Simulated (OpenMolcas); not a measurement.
# Au³⁺ among point charges: CASSCF and CASPT2 levels and susceptibility

How does a field of 6 point charges split the states of Au³⁺, and what χT follows?

The numbers are computed with OpenMolcas 26.06 (state-averaged CASSCF and CASPT2, spin-orbit coupling by RASSI with atomic mean-field integrals), except any that are marked as measured or tabulated.

### Step 1. The atom as given

- Species: Au³⁺ (gold, Z = 79, 76 electrons)
- Basis: ANO-RCC-VDZP [7s6p4d2f], 59 functions
- Scalar Hamiltonian: DKH2, point nucleus
- Inactive shells: 1s 2s 2p 3s 3p 3d 4s 4p 4d 4f 5s 5p
- Active space: 8 electrons in 5 orbitals (5d)
- Some configurations of this space: 5d8
- Orbitals: optimised for each spin and parity, averaged over all roots

The outer shells:

5d8
```
5d [↑↓][↑↓][↑↓][↑ ][↑ ]
```

The ion sits among 6 point charges of -1.5 e arranged as a tetragonal octahedron (D4h), 1.81 Å from the ion, with the axial distance 2.063 Å.

Each step is its own input file, run in one work folder so that later steps find the files of earlier ones. Labels, J, g values, rates, χT and fits are worked out afterwards by a script from the matrices that RASSI stores. The input lists half of the charges; inversion (Group=XYZ) makes the rest.

### Step 2. One- and two-electron integrals

The input, a.inp:

```
&GATEWAY
Coord
1

Au 0.0 0.0 0.0
Basis=ANO-RCC-VDZP
Group=XYZ
NoMove
AngMom=0.0 0.0 0.0
AMFI
XField
3 Angstrom 0
1.810000 0.000000 0.000000 -1.500000
0.000000 1.810000 0.000000 -1.500000
0.000000 0.000000 2.063400 -1.500000
&SEWARD
```

Command:

```
$ OMP_NUM_THREADS=1 MOLCAS_MEM=1689 MOLCAS_PROJECT=a pymolcas a.inp > a.log
```

Log:

```text
Basis set label: AU.ANO-RCC...7S6P4D2F.

      Electronic valence basis set:
      ------------------
      Associated Effective Charge  79.000000 au
      Associated Actual Charge     79.000000 au
      Nuclear Model: Point charge

      Shell  nPrim  nBasis  Cartesian Spherical Contaminant
         s      24       7        X
         p      21       6        X
         d      15       4                 X
         f      11       2                 X
                  Relativistic Douglas-Kroll-Hess integrals:
                    - DKH order of Hamiltonian: 2
                    - DKH order of Properties : 0
                  Atomic mean-field integrals
```

### Step 3. CASSCF: triplets of even parity, 10 roots

The input, a.inp:

```
&RASSCF
FileOrb=start.orb
Symmetry=1
Spin=3
nActEl=8 0 0
Inactive=15 19
Ras2=5 0
CIRoot=10 10 1
SDav=10
CIMx=300
Iter=120 100
PrWF=0.3
OrbListing=Nothing
MaxOrb=0
>>> COPY $Project.JobIph JOB001
```

Command:

```
$ OMP_NUM_THREADS=1 MOLCAS_MEM=1689 MOLCAS_PROJECT=a pymolcas a.inp > a.log
```

start.orb holds the contracted functions of the basis, ordered by shell, or the orbitals of the step before.

Log, cut to the lines that bear on the results:

```text
[...]
      Number of active orbitals                  5
[...]
      Spin quantum number                      1.0
[...]
      Active orbitals                            5   0
[...]
      Number of CSFs                            10
      Number of root(s) required                10
[...]
      Convergence after 10 iterations
[...]
      Natural orbitals and occupation numbers for root  1
      sym 1:   2.000000   2.000000   1.000000   2.000000   1.000000
      Natural orbitals and occupation numbers for root  2
      sym 1:   2.000000   1.011340   1.988660   1.988660   1.011340
      Natural orbitals and occupation numbers for root  3
      sym 1:   1.988660   1.988660   2.000000   1.011340   1.011340
::    RASSCF root number  1 Total energy: -18999.14016656
::    RASSCF root number  2 Total energy: -18999.10426807
::    RASSCF root number  3 Total energy: -18999.10426807
[...]
::    RASSCF root number  7 Total energy: -18999.06229290
::    RASSCF root number  8 Total energy: -18999.01853069
::    RASSCF root number  9 Total energy: -18999.01138184
::    RASSCF root number 10 Total energy: -18999.01138184
```

### Step 4. CASSCF: singlets of even parity, 15 roots

The input, a.inp:

```
&RASSCF
FileOrb=start.orb
Symmetry=1
Spin=1
nActEl=8 0 0
Inactive=15 19
Ras2=5 0
CIRoot=15 15 1
SDav=15
CIMx=300
Iter=120 100
PrWF=0.3
OrbListing=Nothing
MaxOrb=0
>>> COPY $Project.JobIph JOB002
```

Command:

```
$ OMP_NUM_THREADS=1 MOLCAS_MEM=1689 MOLCAS_PROJECT=a pymolcas a.inp > a.log
```

Log, cut to the lines that bear on the results:

```text
[...]
      Number of active orbitals                  5
[...]
      Spin quantum number                      0.0
[...]
      Active orbitals                            5   0
[...]
      Number of CSFs                            15
      Number of root(s) required                15
[...]
      Convergence after  7 iterations
[...]
      Natural orbitals and occupation numbers for root  1
      sym 1:   1.841306   2.000000   1.968160   1.968160   0.222374
      Natural orbitals and occupation numbers for root  2
      sym 1:   1.023706   2.000000   1.976294   1.976294   1.023706
      Natural orbitals and occupation numbers for root  3
      sym 1:   2.000000   1.929629   1.929629   1.070371   1.070371
::    RASSCF root number  1 Total energy: -18999.08729781
::    RASSCF root number  2 Total energy: -18999.07654889
::    RASSCF root number  3 Total energy: -18999.04070686
[...]
::    RASSCF root number 12 Total energy: -18998.98253073
::    RASSCF root number 13 Total energy: -18998.96947709
::    RASSCF root number 14 Total energy: -18998.96750809
::    RASSCF root number 15 Total energy: -18998.86378713
```

### Step 5. RASSI: spin-orbit coupling between the states

The input, a.inp:

```
&RASSI
NrOfJobIphs=2 10 15
1 2 3 4 5 6 7 8 9 10
1 2 3 4 5 6 7 8 9 10 11 12 13 14 15
IphNames
JOB001
JOB002
EJob
SpinOrbit
DIPRint=1.0
SOCoupling=1000.0
Subsets=2
Property=9
'ANGMOM' 1 'ANGMOM' 2 'ANGMOM' 3 'MLTPL  1' 1 'MLTPL  1' 2 'MLTPL  1' 3
'AMFI' 1 'AMFI' 2 'AMFI' 3
SOProperty=3
'ANGMOM' 1 'ANGMOM' 2 'ANGMOM' 3
```

Log, cut to the lines that bear on the results:

```text
SPIN-FREE ENERGIES:
  (Shifted by EMIN (a.u.) =     -18999.1401665582)
 SF State       Relative EMIN(au)   Rel lowest level(eV)    D:o, cm**(-1)      L_eff
     1             0.0000000000        0.0000000000              0.0000         3.0
     2             0.0358984872        0.9768476005           7878.8072         3.0
     3             0.0358984872        0.9768476005           7878.8072         3.0
     4             0.0513504396        1.3973166460          11270.1188         3.0
    11             0.0528687435        1.4386318010          11603.3480         3.0
     5             0.0548720918        1.4931456836          12043.0321         2.4
    12             0.0636176697        1.7311249832          13962.4646         2.7
     6             0.0778736539        2.1190500747          17091.2915         3.0
     7             0.0778736539        2.1190500747          17091.2915         3.0
    13             0.0994596991        2.7064362889          21828.8808         2.7
[...]
Eigenvalues of complex Hamiltonian:
   -----------------------------------
  (Shifted by EMIN (a.u.) =     -18999.1401665582)
 SO State       Relative EMIN(au)   Rel lowest level(eV)    D:o, cm**(-1)     J-value
     1            -0.0264212028        0.0000000000              0.0000         3.4
     2            -0.0263258777        0.0025939280             20.9214         2.9
     3            -0.0263258777        0.0025939290             20.9214         2.9
     4            -0.0045489170        0.5951752184           4800.4119         2.0
     5             0.0021176789        0.7765825329           6263.5605         1.7
     6             0.0061762057        0.8870206738           7154.3042         3.0
     7             0.0105202128        1.0052271297           8107.7036         2.9
     8             0.0143309307        1.1089220449           8944.0595         3.4
     9             0.0143309308        1.1089220492           8944.0595         3.4
    10             0.0378808966        1.7497492641          14112.6796         2.3
    11             0.0399816526        1.8069137461          14573.7422         2.4
[...]
```

These steps took 8 s in all on 1 thread, shared host.

Spin-free states, with their symmetry labels:

```csv
state,degeneracy,E (cm-1),free-ion L (%)
3B1,1,0,F (100)
3E,2,7879,F (97)
3B2,1,11270,F (100)
1A1,1,11603,D (52)
3A2,1,12043,F (60)
1B1,1,13962,D (72)
3E,2,17091,F (98)
1E,2,21829,D (70)
1A2,1,22119,G (100)
1B2,1,24204,D (82)
3A2,1,26696,P (60)
1A1,1,27351,G (65)
3E,2,28265,P (95)
1E,2,32426,G (80)
1A1,1,33468,G (85)
1E,2,34597,G (90)
1B1,1,37462,G (72)
1B2,1,37894,G (82)
1A1,1,60658,S (93)
```

With spin-orbit coupling:

```
E (cm-1)  Degeneracy  Label  2S+1               g
     0.0           1     B2     3                
    20.9           2      E     3  0.00 0.00 5.93
    4800           1     A1     3                
    6264           1     A2     3                
    7154           1     B1     3                
    8108           1     A1     3                
    8944           2      E     3  0.00 0.00 0.96
   14113           1     B1     3                
   14574           2      E     3  0.00 0.00 0.67
   14575           1     A1     3                
   16572           1     B2     3                
   18301           1     B1     3                
   18995           2      E     3  0.00 0.00 1.89
   22400           1     B2     3                
   22935           2      E     3  0.00 0.00 0.98
   23022           1     A2     3                
   26389           2      E     3  0.00 0.00 1.47
   26626           1     B2     3                
   26863           1     A1     1                
   29693           1     A2     1                
   31736           1     A1     3                
   33089           1     B1     3                
   33804           1     B1     3                
   34138           1     A1     3
```

Principal g values are given for doublets only; a zero marks a field direction without first-order Zeeman splitting.

Powder χT (cm³ K/mol): 0.32 at 2 K, 0.80 at 5 K, 1.49 at 10 K, 2.08 at 20 K, 2.32 at 50 K, 2.37 at 100 K, 2.38 at 150 K, 2.40 at 200 K, 2.41 at 250 K, 2.42 at 300 K.

Orbitals of the lowest block (energies include the constant potential of the surroundings):

```csv
shell,space,energy (hartree),mean occupation,⟨r²⟩ (bohr²)
1s,inactive,-2974.7814,2.000,0.000362
2s,inactive,-529.8993,2.000,0.00591
2p,inactive,-460.4130,6.000,0.00497
3s,inactive,-126.7038,2.000,0.0385
3p,inactive,-106.0738,6.000,0.0394
3d,inactive,-82.8594,10.000,0.0330
4s,inactive,-27.9334,2.000,0.187
4p,inactive,-21.0112,6.000,0.212
4d,inactive,-12.2974,10.000,0.242
4f,inactive,-2.6375,14.000,0.296
5s,inactive,-3.5121,2.000,0.991
5p,inactive,-1.5594,6.000,1.29
5d,RAS2,,8.000,2.46
```

### Step 6. CASPT2: IPEA 0.25, imaginary shift 0.1 (closed shells correlated: 5s 5p)

The input, a.inp:

```
>>> COPY JOB001 $Project.JobIph
&CASPT2
Multistate=10 1 2 3 4 5 6 7 8 9 10
NoMult
Frozen=14 16
IPEA=0.25
Imaginary=0.1
MaxIter=60
WThr=0.0 0.3 0.05
PrWF=0.5
NoMix
>>> COPY JOB002 $Project.JobIph
&CASPT2
Multistate=15 1 2 3 4 5 6 7 8 9 10 11 12 13 14 15
NoMult
Frozen=14 16
IPEA=0.25
Imaginary=0.1
MaxIter=60
WThr=0.0 0.3 0.05
PrWF=0.5
NoMix
```

Log, cut to the lines that bear on the results:

```text
[...]
      Active orbitals                            5   0
[...]
      E2 (Variational):          -0.2556024819
      Total energy:          -18999.3957690400
[...]
::    CASPT2 Root  1     Total energy: -18999.39576904
::    CASPT2 Root  2     Total energy: -18999.35779455
[...]
::    CASPT2 Root 12     Total energy: -18999.24031737
::    CASPT2 Root 13     Total energy: -18999.22691182
::    CASPT2 Root 14     Total energy: -18999.22517624
::    CASPT2 Root 15     Total energy: -18999.14035339
```

This run: 2.9 s of run time, 1 thread, shared host.

SS-CASPT2: lowest energy less the reference's lowest, -0.2556 hartree; reference weights 0.941 to 0.948.

States without spin-orbit coupling:

```csv
state,degeneracy,E (cm-1),free-ion L (%)
3B1,1,0,F (100)
3E,2,8334,F (97)
1A1,1,10394,D (52)
3A2,1,11738,F (60)
3B2,1,12036,F (100)
1B1,1,12237,D (72)
3E,2,17699,F (98)
1E,2,20439,D (70)
1A2,1,21205,G (100)
1B2,1,23062,D (82)
1A1,1,26194,G (65)
3A2,1,26685,P (60)
3E,2,27064,P (95)
1E,2,31372,G (80)
1A1,1,32500,G (85)
1E,2,34118,G (90)
1B1,1,37060,G (72)
1B2,1,37441,G (82)
1A1,1,56057,S (93)
```

With spin-orbit coupling:

| E (cm-1) | Degeneracy | Label | 2S+1 | g |
| --- | --- | --- | --- | --- |
| 0 | 1 | B2 | 3 |  |
| 39 | 2 | E | 3 | 0.00 0.00 5.87 |
| 4850 | 1 | A1 | 3 |  |
| 6550 | 1 | A2 | 3 |  |
| 6970 | 1 | B1 | 3 |  |
| 7510 | 1 | A1 | 3 |  |
| 8990 | 2 | E | 3 | 0.00 0.00 1.19 |
| 13780 | 1 | B1 | 3 |  |
| 14540 | 1 | A1 | 3 |  |
| 14640 | 2 | E | 3 | 0.00 0.00 0.57 |
| 16470 | 1 | B2 | 3 |  |
| 18540 | 1 | B1 | 3 |  |
| 19050 | 2 | E | 3 | 0.00 0.00 1.89 |
| 21700 | 1 | B2 | 3 |  |
| 22260 | 2 | E | 3 | 0.00 0.00 0.75 |
| 23370 | 1 | A2 | 3 |  |
| 25930 | 1 | A1 | 1 |  |
| 26530 | 2 | E | 3 | 0.00 0.00 1.25 |
| 26700 | 1 | B2 | 3 |  |
| 28920 | 1 | A2 | 1 |  |
| 30270 | 1 | A1 | 3 |  |
| 31900 | 1 | B1 | 3 |  |
| 33620 | 1 | B1 | 3 |  |
| 33820 | 1 | A1 | 3 |  |

Powder χT (cm³ K/mol): 0.17 at 2 K, 0.43 at 5 K, 0.85 at 10 K, 1.55 at 20 K, 2.18 at 50 K, 2.31 at 100 K, 2.34 at 150 K, 2.36 at 200 K, 2.37 at 250 K, 2.39 at 300 K.

### Step 7. The methods side by side

A. CASSCF
B. SS-CASPT2, IPEA 0.25, imaginary shift 0.1 (closed shells correlated: 5s 5p)

```
method  ground state  first state of that spin (cm-1)  first gap with spin-orbit (cm-1)  χT at 300 K
     A           3B1                          3E 7879                              20.9         2.42
     B           3B1                          3E 8334                              39.2         2.39
```

### Step 8. What came out

| quantity | value |
| --- | --- |
| method | SS-CASPT2, IPEA 0.25, imaginary shift 0.1 (closed shells correlated: 5s 5p) |
| spin-free ground state | 3B1, 1-fold in its orbital part |
| first state of the same spin within the active space | 3E at 8330 cm⁻¹ |
| lowest level | 1-fold B2 |
| next level | 39.2 cm⁻¹ |
| χT at 300 K | 2.39 cm³ K/mol |
| effective moment at 300 K | 4.37 μB |

Cost by method:

```csv
method,time of its own steps,time with the reference
A. CASSCF,8 s,8 s
"B. SS-CASPT2, IPEA 0.25, imaginary shift 0.1, +5s 5p",2.9 s,11 s
```

Times are of one thread on a shared host.

In words: The spin-free ground state (3B1) comes to 100 % from free-ion F terms and keeps the highest spin of the shell. χT at 300 K is 2.39, against 1.00 cm³ K/mol for the spin alone, so orbital moment adds to it. The field of point charges can differ much from that of real complexes. This is an electrostatic model: the charges have no orbitals.
